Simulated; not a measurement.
**Ge: rigid cleavage**

This session takes Ge and sets out to open the crystal across a (0 1 1) plane.

Method: DFT PBEsol, scalar-relativistic, plane waves, PAW.

2 further runs of the same task are left out: 2 set aside as unsound or not needed.

## (1) Starting point

It takes space group Ia-3 (No. 206, cubic). Conventional cell: a = 6.939 Å, b = 6.939 Å, c = 6.939 Å, α = 90.00°, β = 90.00°, γ = 90.00°. Ge (site symmetry 3) has 4 Ge at 2.45 to 2.49 Å in its first shell of neighbours.

Structure file:

```xyz
16
Lattice="-3.4697 3.4697 -3.4697 -3.4697 -3.4697 3.4697 0.0000 6.9393 6.9393" Properties=species:S:1:pos:R:3 pbc="T T T"
Ge   -2.4432    1.0265    2.4432
Ge   -5.9129    4.4961    5.9129
Ge   -4.4961    4.4961    1.0265
Ge   -4.4961    4.4961    7.9658
Ge   -2.4432   -1.0265    1.0265
Ge   -2.4432    5.9129    1.0265
Ge   -4.4961    2.4432    2.4432
Ge   -1.0265    5.9129    5.9129
Ge   -1.0265    2.4432    1.0265
Ge   -4.4961    5.9129    4.4961
Ge   -2.4432    2.4432   -1.0265
Ge   -2.4432    2.4432    5.9129
Ge   -4.4961    1.0265   -1.0265
Ge   -1.0265    4.4961    2.4432
Ge   -5.9129    1.0265    1.0265
Ge   -2.4432    4.4961    4.4961
```

It goes back to an entry of the Materials Project, which need not be the stable form.

It is built from the cell relaxed beforehand with the same method (20.88 Å³/atom).

## (2) The undisturbed cell

input.yaml reads:

```yaml
crystal:
  lattice:
    - [-3.4696630977, 3.4696630977, -3.4696630977]
    - [-3.4696630977, -3.4696630977, 3.4696630977]
    - [0.0, 6.9393261954, 6.9393261954]
  atoms:
    - { symbol: Ge, position: [0.25, 0.4541614909, 0.25] }
    - { symbol: Ge, position: [0.75, 0.9541614909, 0.75] }
    - { symbol: Ge, position: [0.8979192546, 0.3979192546, 0.3979192546] }
    - { symbol: Ge, position: [0.3979192546, 0.8979192546, 0.8979192546] }
    - { symbol: Ge, position: [0.2041614909, 0.5, 0.0] }
    - { symbol: Ge, position: [0.7041614909, 0.0, 0.5] }
    - { symbol: Ge, position: [0.6479192546, 0.6479192546, 0.3520807454] }
    - { symbol: Ge, position: [0.1479192546, 0.1479192546, 0.8520807454] }
    - { symbol: Ge, position: [0.25, 0.0458385091, 0.25] }
    - { symbol: Ge, position: [0.75, 0.5458385091, 0.75] }
    - { symbol: Ge, position: [0.6020807454, 0.1020807454, 0.1020807454] }
    - { symbol: Ge, position: [0.1020807454, 0.6020807454, 0.6020807454] }
    - { symbol: Ge, position: [0.7958385091, 0.5, 0.0] }
    - { symbol: Ge, position: [0.2958385091, 0.0, 0.5] }
    - { symbol: Ge, position: [0.8520807454, 0.8520807454, 0.1479192546] }
    - { symbol: Ge, position: [0.3520807454, 0.3520807454, 0.6479192546] }
basis:
  ecutwfc: 420
kpoints:
  mp_grid: { grid: [7, 7, 4] }
hamiltonian:
  xc: pbesol
scf:
  occupations: { method: gaussian, width: 0.15 }
output:
  forces: true
  stress: true
  eigenvalues: true
  write_density: true
  write_potential: true
  elf: true
  volumetric_format: npy
```

Command:

```
$ dft run input.yaml --threads 2 --pin off --max-ram 5120MiB --backend cpu --events-out ev --progress --plain --runs-dir out
```

The program printed:

```text
Warning: RAYON_NUM_THREADS=2 ignored (pool sized by the plan → 2); use --threads N
Engine: dft, x86_64-unknown-linux-gnu
Pseudopotentials: kind: paw
Pseudopotential: Ge, paw, valence charge 14, recommended cutoff 420 eV (normal), Ge.paw
Functional definition: PBEsol
  exchange = pbesol_x
  correlation = pbesol_c
Crystal: 16 atoms, lattice volume = 334.158 Å³
Basis set: ecut = 420 eV, 6567 PW (Γ), exchange–correlation on 90×90×144 points (8 copies of the dense FFT grid, shifted against one another)
Bands: 135, of which v1, the nominal top of the filled ones, is band 112 counted from 1 (111 counted from 0)
Symmetry: 8 space group operations
Space group: Ia-3 (ITA 206), of the structure as read, at distance tolerance 6.9e-5 Å
k-points: 60 of 196
Non-local potential: Ge, projectors of the file, l = 0: 2, l = 1: 2, l = 2: 3, l = 3: 1
PAW form: soft (Blöchl's): semilocal exchange-correlation on the pseudo side does not see the compensation charge
PAW frozen core: Ge, regenerated for the run's functional, and the local potential with it (the file was generated under x = pbe(κ = 0.804, μ = 0.2195149727645171), c = pbe(β = 0.06672455060314922))
PAW one-centre angular grid: Ge, 590 points (default); XC on 64 Gauss nodes
Initial density: superposition of atomic densities (neutral atoms: chi_scale 0, normalization atom), corrected by the library's trained network
Initial wavefunctions: pseudopotential atomic-orbital guess
Functional: x = pbesol(κ = 0.804, μ = 0.12345679012345678), c = pbesol(β = 0.046)
SCF iter   1: F=—  HF=-68054.135212 eV  |F-HF|=—  |Δ(HF+E_count)|=         —  Δρ=2.10e-3  dr2=1.25e-2  ethr=1.77e-3  ⟨swp⟩=5.3  Hψ=28024  notcnv=0  defer=19
preconditioner: auto → Kerker (q_TF=auto, 2.552 Å⁻¹)  [metal: Δε(μ)=0.026 eV  Ē_g=22.353 eV  σ=0.150 eV  W_gap=0.10  n_scr=90 (ndim 8)  ℏωp=30.4 eV  f_vac=0.000  D(μ)=2.95/eV (n_scr^D=6)]
SCF iter   2: F=—  HF=-68054.123578 eV  |F-HF|=—  |Δ(HF+E_count)|=   1.16e-2  Δρ=1.47e-3  dr2=6.08e-3  ethr=5.59e-6  ⟨swp⟩=2.0  Hψ=16079  notcnv=0  defer=18
SCF iter   3: F=—  HF=-68054.123806 eV  |F-HF|=—  |Δ(HF+E_count)|=   2.28e-4  Δρ=7.70e-4  dr2=7.72e-4  ethr=2.72e-6  ⟨swp⟩=2.0  Hψ=13983  notcnv=0  defer=18
SCF iter   4: F=—  HF=-68054.122530 eV  |F-HF|=—  |Δ(HF+E_count)|=   1.28e-3  Δρ=1.69e-4  dr2=1.27e-4  ethr=3.44e-7  ⟨swp⟩=2.0  Hψ=13978  notcnv=0  defer=18
SCF iter   5: F=—  HF=-68054.122468 eV  |F-HF|=—  |Δ(HF+E_count)|=   6.25e-5  Δρ=1.16e-4  dr2=2.99e-5  ethr=5.67e-8  ⟨swp⟩=2.0  Hψ=13973  notcnv=0  defer=18
SCF iter   6: F=—  HF=-68054.122460 eV  |F-HF|=—  |Δ(HF+E_count)|=   8.08e-6  Δρ=4.31e-5  dr2=3.27e-6  ethr=1.33e-8  ⟨swp⟩=1.0  Hψ=7253  notcnv=0  defer=18
SCF iter   7: F=-68054.122458 eV  HF=-68054.122458 eV  |F-HF|=5.28e-8  |Δ(HF+E_count)|=   1.11e-6  Δρ=5.32e-6  dr2=5.47e-8  ethr=4.46e-11  ⟨swp⟩=10.2  Hψ=58243  notcnv=0
SCF 1 converged in 7 iterations: F = -68054.122458 eV  dr2 = 5.47e-8
SCF converged after 7 iterations
Free energy (F): -68054.122458 eV
Harris-Foulkes:  -68054.122458 eV  (|F-HF|=5.28e-8)
Internal energy: -68054.088908 eV  (E = F + TS)
E sigma→0 (E₀):  -68054.105683 eV
Entropy (-TS):   -0.033551 eV (-2.097 meV/atom)
Fermi energy:    9.436556 eV
--- Per-component energies (eV) ---
  E_band       = -2194.280036
  E_kinetic    = 1781.824776
  E_local      = -37412.102913  (includes V_loc(G=0)·N_el)
  E_nonlocal   = 6713.684140
  E_hartree    = 16377.227284
  E_xc         = -1199.879471
  E_vxc        = -1035.985472  (∫ρ·V_xc dr)
  E_paw        = -31656.962109  (= ΣΔE_a)
  E_vpaw       = -4996.130231  (= ΣTr[D̂ρ^β])
  E_aug_tail   = 0.004518  (compensation charges beyond the density's cutoff)
  E_ewald      = -22672.572112
  E_core_change = 14.686980  (= ΣΔE_core)
  E_smearing   = -0.033551  (= −TS)
  E_closure    = 0.000000  (closes the sum)
  Σ components = -68054.122458   (vs F -68054.122458, Δ=0.00e0)
--- Forces (eV/Å), atoms counted from 1 ---
  atom   1  Ge     0.00563817    -0.00706935    -0.00001826
  atom   2  Ge     0.00563817    -0.00706935    -0.00001826
  atom   3  Ge    -0.00828247    -0.00249193     0.00145980
  atom   4  Ge    -0.00828247    -0.00249193     0.00145980
  atom   5  Ge     0.00563817     0.00706935     0.00001826
  atom   6  Ge     0.00563817     0.00706935     0.00001826
  atom   7  Ge    -0.00828247     0.00249193    -0.00145980
  atom   8  Ge    -0.00828247     0.00249193    -0.00145980
  atom   9  Ge    -0.00563817     0.00706935     0.00001826
  atom  10  Ge    -0.00563817     0.00706935     0.00001826
  atom  11  Ge     0.00828247     0.00249193    -0.00145980
  atom  12  Ge     0.00828247     0.00249193    -0.00145980
  atom  13  Ge    -0.00563817    -0.00706935    -0.00001826
  atom  14  Ge    -0.00563817    -0.00706935    -0.00001826
  atom  15  Ge     0.00828247    -0.00249193     0.00145980
  atom  16  Ge     0.00828247    -0.00249193     0.00145980
  max |Σ_I F_I| component: 3.12e-17 eV/Å
--- Stress (GPa, compression-positive) ---
       -0.066226       0.000000       0.000000
        0.000000      -0.034950       0.015903
        0.000000       0.015903      -0.036954
  P = ⅓ Tr σ = -0.0460 GPa (-0.460 kbar)
--- Band table (eV; the first three rows and the last of 60) ---
  k-point 0: bands = ["-15.4294", "-15.4294", "-15.4253", "-15.4194", "-15.4187", "-15.4184", "-15.4115", "-15.4115", "-15.4094", "-15.4093", "-15.4056", "-15.4056", "-15.3943", "-15.3943", "-15.3853", "-15.3853", "-15.3642", "-15.3642", "-15.3631", "-15.3627", "-15.3624", "-15.3270", "-15.3270", "-15.3147", "-15.3147", "-15.2995", "-15.2992", "-15.2988", "-15.2973", "-15.2973", "-15.2751", "-15.2751", "-15.2690", "-15.2689", "-15.2687", "-15.2585", "-15.2585", "-15.2511", "-15.2511", "-15.2382", "-15.2378", "-15.2377", "-15.2248", "-15.2248", "-15.2130", "-15.2130", "-15.2125", "-15.2124", "-15.2124", "-15.2122", "-15.2119", "-15.2089", "-15.1842", "-15.1842", "-15.1775", "-15.1774", "-15.1689", "-15.1689", "-15.1645", "-15.1640", "-15.1638", "-15.1540", "-15.1540", "-15.1511", "-15.1508", "-15.1506", "-15.1389", "-15.1387", "-15.1383", "-15.1333", "-15.1333", "-15.1230", "-15.1230", "-15.0985", "-15.0985", "-15.0818", "-15.0818", "-15.0745", "-15.0739", "-15.0732", "-3.5515", "-2.1673", "-2.1673", "-0.2206", "-0.2206", "0.1055", "0.6920", "0.6935", "0.6937", "1.5667", "1.5667", "2.4735", "2.4749", "2.4751", "3.8339", "3.8339", "4.8467", "4.8472", "5.2715", "5.2715", "5.7535", "5.7542", "5.7548", "6.8986", "6.8986", "7.4727", "7.4727", "8.0807", "8.0811", "8.2945", "8.2945", "8.6208", "9.8060", "9.8060", "11.0194", "11.0194", "11.0199", "11.2243", "11.2243", "11.7963", "11.7963", "13.2917", "13.2921", "13.2923", "13.3785", "13.3785", "14.0990", "14.0990", "14.2956", "14.2961", "14.2962", "15.4821", "15.4821", "16.1344", "16.1344"]
  k-point 1: bands = ["-15.4291", "-15.4284", "-15.4258", "-15.4230", "-15.4188", "-15.4171", "-15.4140", "-15.4115", "-15.4058", "-15.4055", "-15.4046", "-15.4029", "-15.4000", "-15.3940", "-15.3938", "-15.3796", "-15.3708", "-15.3626", "-15.3605", "-15.3583", "-15.3576", "-15.3331", "-15.3201", "-15.3141", "-15.3107", "-15.3104", "-15.3059", "-15.3041", "-15.3012", "-15.2839", "-15.2773", "-15.2716", "-15.2696", "-15.2648", "-15.2621", "-15.2593", "-15.2557", "-15.2528", "-15.2472", "-15.2432", "-15.2418", "-15.2406", "-15.2312", "-15.2291", "-15.2248", "-15.2209", "-15.2131", "-15.2096", "-15.2075", "-15.2075", "-15.1997", "-15.1924", "-15.1845", "-15.1835", "-15.1833", "-15.1786", "-15.1705", "-15.1686", "-15.1684", "-15.1682", "-15.1634", "-15.1632", "-15.1494", "-15.1472", "-15.1467", "-15.1450", "-15.1386", "-15.1364", "-15.1352", "-15.1348", "-15.1313", "-15.1263", "-15.1255", "-15.1129", "-15.0873", "-15.0816", "-15.0795", "-15.0756", "-15.0749", "-15.0746", "-3.4627", "-2.7622", "-1.4410", "-0.2116", "-0.0900", "-0.0864", "0.3665", "0.5061", "0.8467", "1.3380", "1.8175", "2.3583", "2.6638", "2.7861", "3.4399", "3.9109", "4.7261", "4.8437", "4.9973", "5.8806", "5.9705", "6.0861", "6.2023", "6.2287", "6.6812", "7.4596", "7.5607", "7.6505", "7.8415", "8.0457", "8.4515", "8.5594", "9.5849", "9.8896", "10.9474", "11.4366", "11.4624", "11.5465", "12.0148", "12.0517", "12.3234", "12.5430", "12.5842", "12.6168", "12.9871", "13.7363", "14.0175", "14.3957", "14.4236", "14.6106", "14.6328", "14.9859", "15.3519", "15.5012", "15.5227"]
  k-point 2: bands = ["-15.4270", "-15.4270", "-15.4270", "-15.4270", "-15.4173", "-15.4173", "-15.4138", "-15.4138", "-15.4046", "-15.4046", "-15.4009", "-15.4009", "-15.3990", "-15.3990", "-15.3909", "-15.3909", "-15.3647", "-15.3647", "-15.3571", "-15.3571", "-15.3461", "-15.3461", "-15.3159", "-15.3159", "-15.3111", "-15.3111", "-15.3075", "-15.3075", "-15.2944", "-15.2944", "-15.2743", "-15.2743", "-15.2606", "-15.2606", "-15.2564", "-15.2564", "-15.2541", "-15.2541", "-15.2489", "-15.2489", "-15.2452", "-15.2452", "-15.2320", "-15.2320", "-15.2295", "-15.2295", "-15.2076", "-15.2076", "-15.1986", "-15.1986", "-15.1967", "-15.1967", "-15.1843", "-15.1843", "-15.1823", "-15.1823", "-15.1719", "-15.1719", "-15.1709", "-15.1709", "-15.1635", "-15.1635", "-15.1465", "-15.1465", "-15.1388", "-15.1388", "-15.1360", "-15.1360", "-15.1352", "-15.1352", "-15.1305", "-15.1305", "-15.1257", "-15.1257", "-15.0798", "-15.0798", "-15.0786", "-15.0786", "-15.0767", "-15.0767", "-3.1979", "-3.1979", "-0.6606", "-0.6606", "-0.0461", "-0.0461", "0.1761", "0.1761", "1.1003", "1.1003", "2.0982", "2.0982", "3.0242", "3.0242", "3.4265", "3.4265", "4.6645", "4.6645", "5.4784", "5.4784", "6.3180", "6.3180", "6.7884", "6.7884", "6.9562", "6.9562", "7.2364", "7.2364", "7.2868", "7.2868", "8.4924", "8.4924", "10.3037", "10.3037", "10.9195", "10.9195", "11.9114", "11.9114", "12.2248", "12.2248", "12.4797", "12.4797", "12.8251", "12.8251", "13.2320", "13.2320", "13.4098", "13.4098", "14.6756", "14.6756", "14.8125", "14.8125", "14.9525", "14.9525", "15.9524"]
  k-point 59: bands = ["-15.4309", "-15.4302", "-15.4298", "-15.4290", "-15.4285", "-15.4209", "-15.4017", "-15.3928", "-15.3923", "-15.3909", "-15.3877", "-15.3823", "-15.3794", "-15.3787", "-15.3768", "-15.3759", "-15.3743", "-15.3684", "-15.3606", "-15.3424", "-15.3261", "-15.3255", "-15.3221", "-15.3213", "-15.3164", "-15.3150", "-15.3138", "-15.3081", "-15.3056", "-15.3018", "-15.2994", "-15.2972", "-15.2970", "-15.2849", "-15.2750", "-15.2684", "-15.2620", "-15.2568", "-15.2543", "-15.2531", "-15.2520", "-15.2418", "-15.2355", "-15.2346", "-15.2270", "-15.2262", "-15.2246", "-15.2222", "-15.2216", "-15.2122", "-15.2109", "-15.2020", "-15.1917", "-15.1905", "-15.1864", "-15.1816", "-15.1775", "-15.1711", "-15.1684", "-15.1553", "-15.1521", "-15.1506", "-15.1472", "-15.1450", "-15.1357", "-15.1237", "-15.1233", "-15.1208", "-15.1154", "-15.1135", "-15.1107", "-15.1086", "-15.1047", "-15.1046", "-15.0978", "-15.0939", "-15.0927", "-15.0885", "-15.0829", "-15.0813", "-2.4440", "-1.8445", "-1.7018", "-1.3308", "-1.2859", "-0.6346", "0.1349", "0.2125", "0.2563", "0.7262", "1.2737", "1.7331", "2.8284", "3.1692", "4.5063", "5.4038", "5.4271", "5.5814", "5.6625", "6.3624", "6.4035", "6.5966", "7.0307", "7.3313", "7.3409", "7.4248", "7.8563", "8.0862", "8.4261", "8.4444", "9.5207", "9.5444", "9.6298", "9.7429", "9.7748", "10.0902", "11.0447", "11.2496", "11.7481", "11.9028", "11.9717", "12.0617", "12.0692", "12.5136", "12.6539", "12.9667", "13.2232", "13.2604", "13.2939", "13.3404", "13.6428", "13.8302", "13.9621", "13.9654", "14.2114"]
```

It took 2.9 min on 2 threads of Intel Xeon at 2.50GHz (Skylake/Cascade Lake), shared host; peak memory 2 GiB.

Density in a lattice plane of the grid's cell (edges 6.01 and 9.81 Å, at 0.500 of the third edge), which holds Ge.

Ten even steps from '0' (0.05 e/Å³) to '9' (44.19 e/Å³):
```
00010000000100
00000000000000
00000000000000
00000000000000
00000000004200
00000000000000
00000000000000
00000000000000
00000000000000
00000000000000
00000000000000
00000000000000
00000000000000
00000000000000
00024000000000
00000000000000
00000000000000
00000000000000
00010000000100
00391000001930
```
Columns run along the first of these edges and rows up along the second, over one cell in 14 and 20 even steps from the bottom left corner. Atoms in the plane (fractional): Ge at (0.20, 0.00), Ge at (0.80, 1.00).

ELF in the same plane.

Ten even steps from ' ' (0.02) to '@' (0.74):
```
@@++::..==++==..==**==..--++
==++====++++..  --%%%%##**++
....::::::..    --**##%%##==
..          ..--====::--++++
++--::::----==****--    ==##
##++**##**==++##%%++::--**@@
++==++%%%%++++**@@##++++%%##
--::==%%@@**++****==::--++++
**==++**##**++==::    ..++##
@@%%**--::..........::--**%%
**##++..    ::==++**##**++==
--++++--::==****++**@@%%==::
++##%%++++##@@**++++%%%%++==
##@@**--::++%%##++==**##**++
++##==    --****==----::::--
..++++--::====--..          
..==##%%##**--    ..::::::..
==++**##%%%%--  ..++++====++
@@++--..==**==..==++==..::++
@@++    ..++++..++++..    ++
```
Columns run along the first of these edges and rows up along the second, over one cell in 14 and 20 even steps from the bottom left corner. Atoms in the plane (fractional): Ge at (0.20, 0.00), Ge at (0.80, 1.00).

Both are smooth fields of the valence electrons: close to the nuclei they are not physical.

Outside the cores ELF peaks at 0.75 on the Ge–Ge line, 1.3 Å from Ge.

The cell is repeated 2 times, 16 atoms in all. Reference values: F = -68054.1225 eV; pressure -0.05 GPa; largest force 0.009 eV/Å; gap on the mesh none (metal).

## (3) Setting up rigid cleavage

The cut lies on the cell's a–b face, a (0 1 1) plane of area 34.05 Å², between layers 1.00 Å apart (Ge below, Ge above); the cell is 9.8 Å thick. Vector c is lengthened by d along the normal with the atoms' Cartesian places fixed: one unrelaxed cut per cell.

(Continued in part 2 of 2.)
